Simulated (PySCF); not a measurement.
# ZrCl₄: electronic structure in real space, part 2 of 4

For ZrCl₄, the scripts below analyse its density (charges, bond critical points, surface potential), see where an electron leaves and enters, compute its lowest excited states, localise its valence orbitals and measure its response to a uniform field.

PySCF 2.14.0; Gaussian basis, gas phase. Earlier steps stand in the parts before.

## (4) Removing and adding an electron (B3LYP/def2-tzvp)

input.py reads:

```python
import numpy as np
from pyscf import gto, scf, dft
from pyscf.scf import atom_ks, atom_hf
from scipy.linalg import block_diag

def solve(mol, dm0=None, hcore=None):
    mf = (dft.UKS if mol.spin else dft.RKS)(mol, xc='b3lyp')
    mf.grids.level = 3
    mf = mf.density_fit(auxbasis='def2-universal-jkfit')
    mf.conv_tol, mf.max_cycle = 1e-8, 80
    if hcore is not None:
        mf.get_hcore = lambda *args: hcore
    mf.kernel(dm0)
    if not mf.converged:
        mf = mf.newton().run(mf.mo_coeff, mf.mo_occ, max_cycle=30)
    assert mf.converged, 'SCF not converged'
    return mf

mol = gto.M(atom='''
Cl    -1.27325     1.29961    -1.32538
Zr    -0.00076     0.00012    -0.00036
Cl     1.27407     1.29930     1.32618
Cl     1.32746    -1.29937    -1.27249
Cl    -1.32649    -1.29981     1.27254
''', basis='def2-tzvp', ecp={'Zr': 'def2-tzvp'}, charge=0, spin=0, verbose=4)
mf = solve(mol)
out = dict(e0=mf.e_tot, dm0=mf.make_rdm1(), c=mf.mo_coeff, occ=mf.mo_occ, eps=mf.mo_energy)
for name, dq, spin in [('cation', 1, 1), ('anion', -1, 1)]:
    ion = mol.copy().set(charge=mol.charge + dq, spin=spin).build()
    mi = solve(ion)
    if spin and dq > 0 and mol.nao < 130:
        c, _, stable, _ = mi.stability(return_status=True)
        if not stable:
            mi = solve(ion, mi.make_rdm1(c, mi.mo_occ))
    print(name, 'vertical energy change / eV', (mi.e_tot - mf.e_tot) * 27.211386)
    out.update({'e_' + name: mi.e_tot, 'dm_' + name: mi.make_rdm1(), 's2_' + name: mi.spin_square()[0], 'eps_' + name: mi.mo_energy, 'occ_' + name: mi.mo_occ})
# spherically averaged free atoms, for the promolecule
atom_ks.AtomSphAverageRKS.init_guess_by_vsap = lambda self, mol=None: self.init_guess_by_minao(mol)  # core potentials
atm = atom_ks.get_atm_nrks(mol, xc='b3lyp')
pro = block_diag(*[(atm[a[0]][2] * atm[a[0]][3]) @ atm[a[0]][2].T for a in mol._atom])
np.savez('result.npz', pro=pro, **out)
```

Started as:

```sh
$ OMP_NUM_THREADS=1 python input.py
```

Standard output:

```text
[ENV] PYSCF_TMPDIR <dir>
[ENV] PYSCF_MAX_MEMORY 1650
[INPUT] verbose = 4
[INPUT] num. atoms = 5
[INPUT] num. electrons = 80
[INPUT] charge = 0
[INPUT] spin (= nelec alpha-beta = 2S) = 0
[INPUT] symmetry False subgroup None
[INPUT] Mole.unit = angstrom
[INPUT] Symbol           X                Y                Z      unit          X                Y                Z       unit  Magmom
[INPUT]  1 Cl    -1.273250000000   1.299610000000  -1.325380000000 AA   -2.406093788102   2.455906968746  -2.504605210976 Bohr   0.0
[INPUT]  2 Zr    -0.000760000000   0.000120000000  -0.000360000000 AA   -0.001436191855   0.000226767135  -0.000680301405 Bohr   0.0
[INPUT]  3 Cl     1.274070000000   1.299300000000   1.326180000000 AA    2.407643363525   2.455321153647   2.506116991876 Bohr   0.0
[INPUT]  4 Cl     1.327460000000  -1.299370000000  -1.272490000000 AA    2.508535841315  -2.455453434476  -2.404657596248 Bohr   0.0
[INPUT]  5 Cl    -1.326490000000  -1.299810000000   1.272540000000 AA   -2.506702806974  -2.456284913971   2.404752082554 Bohr   0.0

nuclear repulsion = 441.378160093316
number of shells = 66
number of NR pGTOs = 312
number of NR cGTOs = 188
basis = def2-tzvp
ecp = {'Zr': 'def2-tzvp'}

******** <class 'pyscf.df.df_jk.DFRKS'> ********
method = DFRKS
initial guess = minao
damping factor = 0
level_shift factor = 0
DIIS = <class 'pyscf.scf.diis.CDIIS'>
diis_start_cycle = 1
diis_space = 8
diis_damp = 0
SCF conv_tol = 1e-08
SCF conv_tol_grad = None
SCF max_cycles = 80
direct_scf = False
XC library pyscf.dft.libxc version 7.0.0
    S. Lehtola, C. Steigemann, M. J.T. Oliveira, and M. A.L. Marques.,  SoftwareX 7, 1–5 (2018)
XC functionals = b3lyp
    P. J. Stephens, F. J. Devlin, C. F. Chabalowski, and M. J. Frisch.,  J. Phys. Chem. 98, 11623 (1994)
radial grids:
    Treutler-Ahlrichs [JCP 102, 346 (1995); DOI:10.1063/1.469408] (M4) radial grids

becke partition: Becke, JCP 88, 2547 (1988); DOI:10.1063/1.454033
pruning grids: <function nwchem_prune at 0x771189937600>
grids dens level: 3
symmetrized grids: False
atomic radii adjust function: <function treutler_atomic_radii_adjust at 0x771189937ba0>
small_rho_cutoff = 0
Set gradient conv threshold to 0.0001
Initial guess from minao.
tot grids = 97912
******** <class 'pyscf.df.df.DF'> ********
auxbasis = def2-universal-jkfit
init E= -1883.24501379506
[... the frontier-level lines of each cycle are left out ...]
cycle= 1 E= -1887.35626204309  delta_E= -4.11  |g|= 2.01  |ddm|= 4.71
cycle= 2 E= -1886.34459012321  delta_E= 1.01  |g|= 2.54  |ddm|= 3.49
cycle= 3 E= -1888.28688650134  delta_E= -1.94  |g|= 0.275  |ddm|= 2.28
cycle= 4 E= -1888.30163049323  delta_E= -0.0147  |g|= 0.0878  |ddm|= 0.333
cycle= 5 E= -1888.3031880847  delta_E= -0.00156  |g|= 0.0185  |ddm|= 0.0896
cycle= 6 E= -1888.30326019533  delta_E= -7.21e-05  |g|= 0.0043  |ddm|= 0.015
cycle= 7 E= -1888.30326453457  delta_E= -4.34e-06  |g|= 0.000659  |ddm|= 0.00261
cycle= 8 E= -1888.30326464685  delta_E= -1.12e-07  |g|= 9.45e-05  |ddm|= 0.000589
cycle= 9 E= -1888.30326464893  delta_E= -2.08e-09  |g|= 4.43e-05  |ddm|= 0.000101
Extra cycle  E= -1888.3032646483  delta_E= 6.28e-10  |g|= 6.61e-05  |ddm|= 9.27e-05
converged SCF energy = -1888.3032646483

******** <class 'pyscf.df.df_jk.DFUKS'> ********
method = DFUKS
initial guess = minao
damping factor = 0
level_shift factor = 0
DIIS = <class 'pyscf.scf.diis.CDIIS'>
diis_start_cycle = 1
diis_space = 8
diis_damp = 0
SCF conv_tol = 1e-08
SCF conv_tol_grad = None
SCF max_cycles = 80
direct_scf = False
number electrons alpha = 40  beta = 39
XC library pyscf.dft.libxc version 7.0.0
    S. Lehtola, C. Steigemann, M. J.T. Oliveira, and M. A.L. Marques.,  SoftwareX 7, 1–5 (2018)
XC functionals = b3lyp
    P. J. Stephens, F. J. Devlin, C. F. Chabalowski, and M. J. Frisch.,  J. Phys. Chem. 98, 11623 (1994)
radial grids:
    Treutler-Ahlrichs [JCP 102, 346 (1995); DOI:10.1063/1.469408] (M4) radial grids

becke partition: Becke, JCP 88, 2547 (1988); DOI:10.1063/1.454033
pruning grids: <function nwchem_prune at 0x771189937600>
grids dens level: 3
symmetrized grids: False
atomic radii adjust function: <function treutler_atomic_radii_adjust at 0x771189937ba0>
small_rho_cutoff = 0
Set gradient conv threshold to 0.0001
tot grids = 97912
******** <class 'pyscf.df.df.DF'> ********
auxbasis = def2-universal-jkfit
init E= -1883.24501379506



cycle= 1 E= -1886.98701788011  delta_E= -3.74  |g|=  1.4  |ddm|= 3.36


cycle= 2 E= -1885.72046328572  delta_E= 1.27  |g|= 1.87  |ddm|= 2.42
cycle= 3 E= -1887.80255622007  delta_E= -2.08  |g|= 0.371  |ddm|= 1.72



cycle= 4 E= -1887.59210755832  delta_E= 0.21  |g|= 0.633  |ddm|= 0.967
cycle= 5 E= -1887.86180101349  delta_E= -0.27  |g|= 0.16  |ddm|= 0.866
cycle= 6 E= -1887.87397712976  delta_E= -0.0122  |g|= 0.0982  |ddm|= 0.174
cycle= 7 E= -1887.87799604263  delta_E= -0.00402  |g|= 0.0693  |ddm|= 0.174
cycle= 8 E= -1887.88153216904  delta_E= -0.00354  |g|= 0.0127  |ddm|= 0.0922
...
pruning grids: <function nwchem_prune at 0x771189937600>
grids dens level: 3
symmetrized grids: False
atomic radii adjust function: <function treutler_atomic_radii_adjust at 0x771189937ba0>
small_rho_cutoff = 0
Set gradient conv threshold to 0.0001
tot grids = 97912
******** <class 'pyscf.df.df.DF'> ********
auxbasis = def2-universal-jkfit
init E= -1883.24501379506




cycle= 1 E= -1886.92064094852  delta_E= -3.68  |g|= 1.71  |ddm|= 3.37


cycle= 2 E= -1885.29364620074  delta_E= 1.63  |g|= 2.21  |ddm|= 4.71
cycle= 3 E= -1888.28971227774  delta_E=   -3  |g|= 0.243  |ddm|= 4.15
cycle= 4 E= -1888.3141652983  delta_E= -0.0245  |g|= 0.111  |ddm|= 0.281
cycle= 5 E= -1888.31950392159  delta_E= -0.00534  |g|= 0.0236  |ddm|= 0.108
cycle= 6 E= -1888.31970391608  delta_E= -0.0002  |g|= 0.0026  |ddm|= 0.0207
cycle= 7 E= -1888.31970865253  delta_E= -4.74e-06  |g|= 0.000467  |ddm|= 0.00444
cycle= 8 E= -1888.31970898076  delta_E= -3.28e-07  |g|= 0.000384  |ddm|= 0.00161
cycle= 9 E= -1888.3197091546  delta_E= -1.74e-07  |g|= 0.000138  |ddm|= 0.000871
cycle= 10 E= -1888.31970931455  delta_E= -1.6e-07  |g|= 0.000116  |ddm|= 0.00121
cycle= 11 E= -1888.31970946561  delta_E= -1.51e-07  |g|= 0.00011  |ddm|= 0.0012
cycle= 12 E= -1888.31970980584  delta_E= -3.4e-07  |g|= 0.000102  |ddm|= 0.00286
cycle= 13 E= -1888.31971132458  delta_E= -1.52e-06  |g|= 7.32e-05  |ddm|= 0.0185
cycle= 14 E= -1888.31971156483  delta_E= -2.4e-07  |g|= 5.04e-05  |ddm|= 0.00609
cycle= 15 E= -1888.31971167033  delta_E= -1.05e-07  |g|= 2.55e-05  |ddm|= 0.0055
cycle= 16 E= -1888.31971167909  delta_E= -8.76e-09  |g|= 1.55e-05  |ddm|= 0.00109
Extra cycle  E= -1888.31971167928  delta_E= -1.97e-10  |g|= 2.3e-05  |ddm|= 6.57e-05
converged SCF energy = -1888.31971167928  <S^2> = 0.75154484  2S+1 = 2.0015442
anion vertical energy change / eV -0.4475465086769042
Spherically averaged atomic KS for {'Cl', 'Zr'}

******** <class 'pyscf.scf.atom_ks.AtomSphAverageRKS'> ********
method = AtomSphAverageRKS
initial guess = vsap
damping factor = 0
level_shift factor = 0
diis_start_cycle = 1
diis_space = 12
SCF conv_tol = 1e-09
SCF conv_tol_grad = None
SCF max_cycles = 50
direct_scf = True
direct_scf_tol = 1e-13
XC library pyscf.dft.libxc version 7.0.0
    S. Lehtola, C. Steigemann, M. J.T. Oliveira, and M. A.L. Marques.,  SoftwareX 7, 1–5 (2018)
XC functionals = b3lyp
    P. J. Stephens, F. J. Devlin, C. F. Chabalowski, and M. J. Frisch.,  J. Phys. Chem. 98, 11623 (1994)
radial grids:
    Treutler-Ahlrichs [JCP 102, 346 (1995); DOI:10.1063/1.469408] (M4) radial grids

becke partition: Becke, JCP 88, 2547 (1988); DOI:10.1063/1.454033
pruning grids: <function nwchem_prune at 0x771189937600>
grids dens level: 3
symmetrized grids: False
atomic radii adjust function: <function treutler_atomic_radii_adjust at 0x771189937ba0>
User specified grid scheme (100, 434)
small_rho_cutoff = 0
Set gradient conv threshold to 3.16228e-05
tot grids = 23744
init E= -18.7176197216484
cycle= 1 E= -18.7413544054581  delta_E= -0.0237  |g|=    0  |ddm|= 0.179
cycle= 2 E= -18.7415270502287  delta_E= -0.000173  |g|=    0  |ddm|= 0.0494
cycle= 3 E= -18.7415574899888  delta_E= -3.04e-05  |g|=    0  |ddm|= 0.0302
cycle= 4 E= -18.7415843799783  delta_E= -2.69e-05  |g|=    0  |ddm|= 0.0152
cycle= 5 E= -18.7415852316985  delta_E= -8.52e-07  |g|=    0  |ddm|= 0.00526
cycle= 6 E= -18.7415862978047  delta_E= -1.07e-06  |g|=    0  |ddm|= 0.00265
cycle= 7 E= -18.7415863111512  delta_E= -1.33e-08  |g|=    0  |ddm|= 0.000672
cycle= 8 E= -18.7415863282142  delta_E= -1.71e-08  |g|=    0  |ddm|= 0.000255
cycle= 9 E= -18.7415863283123  delta_E= -9.82e-11  |g|=    0  |ddm|= 5.74e-05
Extra cycle  E= -18.7415863283663  delta_E= -5.4e-11  |g|=    0  |ddm|= 4.3e-05
Atomic HF for atom  Cl  converged. SCF energy = -18.7415863283663

******** <class 'pyscf.scf.atom_ks.AtomSphAverageRKS'> ********
method = AtomSphAverageRKS
initial guess = vsap
damping factor = 0
level_shift factor = 0
diis_start_cycle = 1
diis_space = 12
SCF conv_tol = 1e-09
SCF conv_tol_grad = None
SCF max_cycles = 50
direct_scf = True
direct_scf_tol = 1e-13
XC library pyscf.dft.libxc version 7.0.0
    S. Lehtola, C. Steigemann, M. J.T. Oliveira, and M. A.L. Marques.,  SoftwareX 7, 1–5 (2018)
XC functionals = b3lyp
    P. J. Stephens, F. J. Devlin, C. F. Chabalowski, and M. J. Frisch.,  J. Phys. Chem. 98, 11623 (1994)
radial grids:
    Treutler-Ahlrichs [JCP 102, 346 (1995); DOI:10.1063/1.469408] (M4) radial grids

becke partition: Becke, JCP 88, 2547 (1988); DOI:10.1063/1.454033
pruning grids: <function nwchem_prune at 0x771189937600>
grids dens level: 3
symmetrized grids: False
atomic radii adjust function: <function treutler_atomic_radii_adjust at 0x771189937ba0>
User specified grid scheme (100, 434)
small_rho_cutoff = 0
Set gradient conv threshold to 3.16228e-05
tot grids = 23792
init E= 399.828224811293
cycle= 1 E= 394.688072276823  delta_E= -5.14  |g|=    0  |ddm|= 3.59
cycle= 2 E= 394.684308204233  delta_E= -0.00376  |g|=    0  |ddm|= 3.21
cycle= 3 E= 394.55189495925  delta_E= -0.132  |g|=    0  |ddm|= 1.31
cycle= 4 E= 394.551734546502  delta_E= -0.00016  |g|=    0  |ddm|= 0.24
cycle= 5 E= 394.551526276865  delta_E= -0.000208  |g|=    0  |ddm|= 0.0739
cycle= 6 E= 394.551522829748  delta_E= -3.45e-06  |g|=    0  |ddm|= 0.0316
cycle= 7 E= 394.551510624848  delta_E= -1.22e-05  |g|=    0  |ddm|= 0.0148
cycle= 8 E= 394.551510612194  delta_E= -1.27e-08  |g|=    0  |ddm|= 0.002
cycle= 9 E= 394.551510567517  delta_E= -4.47e-08  |g|=    0  |ddm|= 0.000903
cycle= 10 E= 394.551510567472  delta_E= -4.5e-11  |g|=    0  |ddm|= 0.000114
Extra cycle  E= 394.551510567437  delta_E= -3.47e-11  |g|=    0  |ddm|= 9.5e-05
Atomic HF for atom  Zr  converged. SCF energy = 394.551510567437
```

Run time: 2.1 min. Hardware: 1 thread of AMD EPYC 7R43 (Zen 3), shared host; peak memory 0.96 GiB.

(Continued in part 3 of 4.)
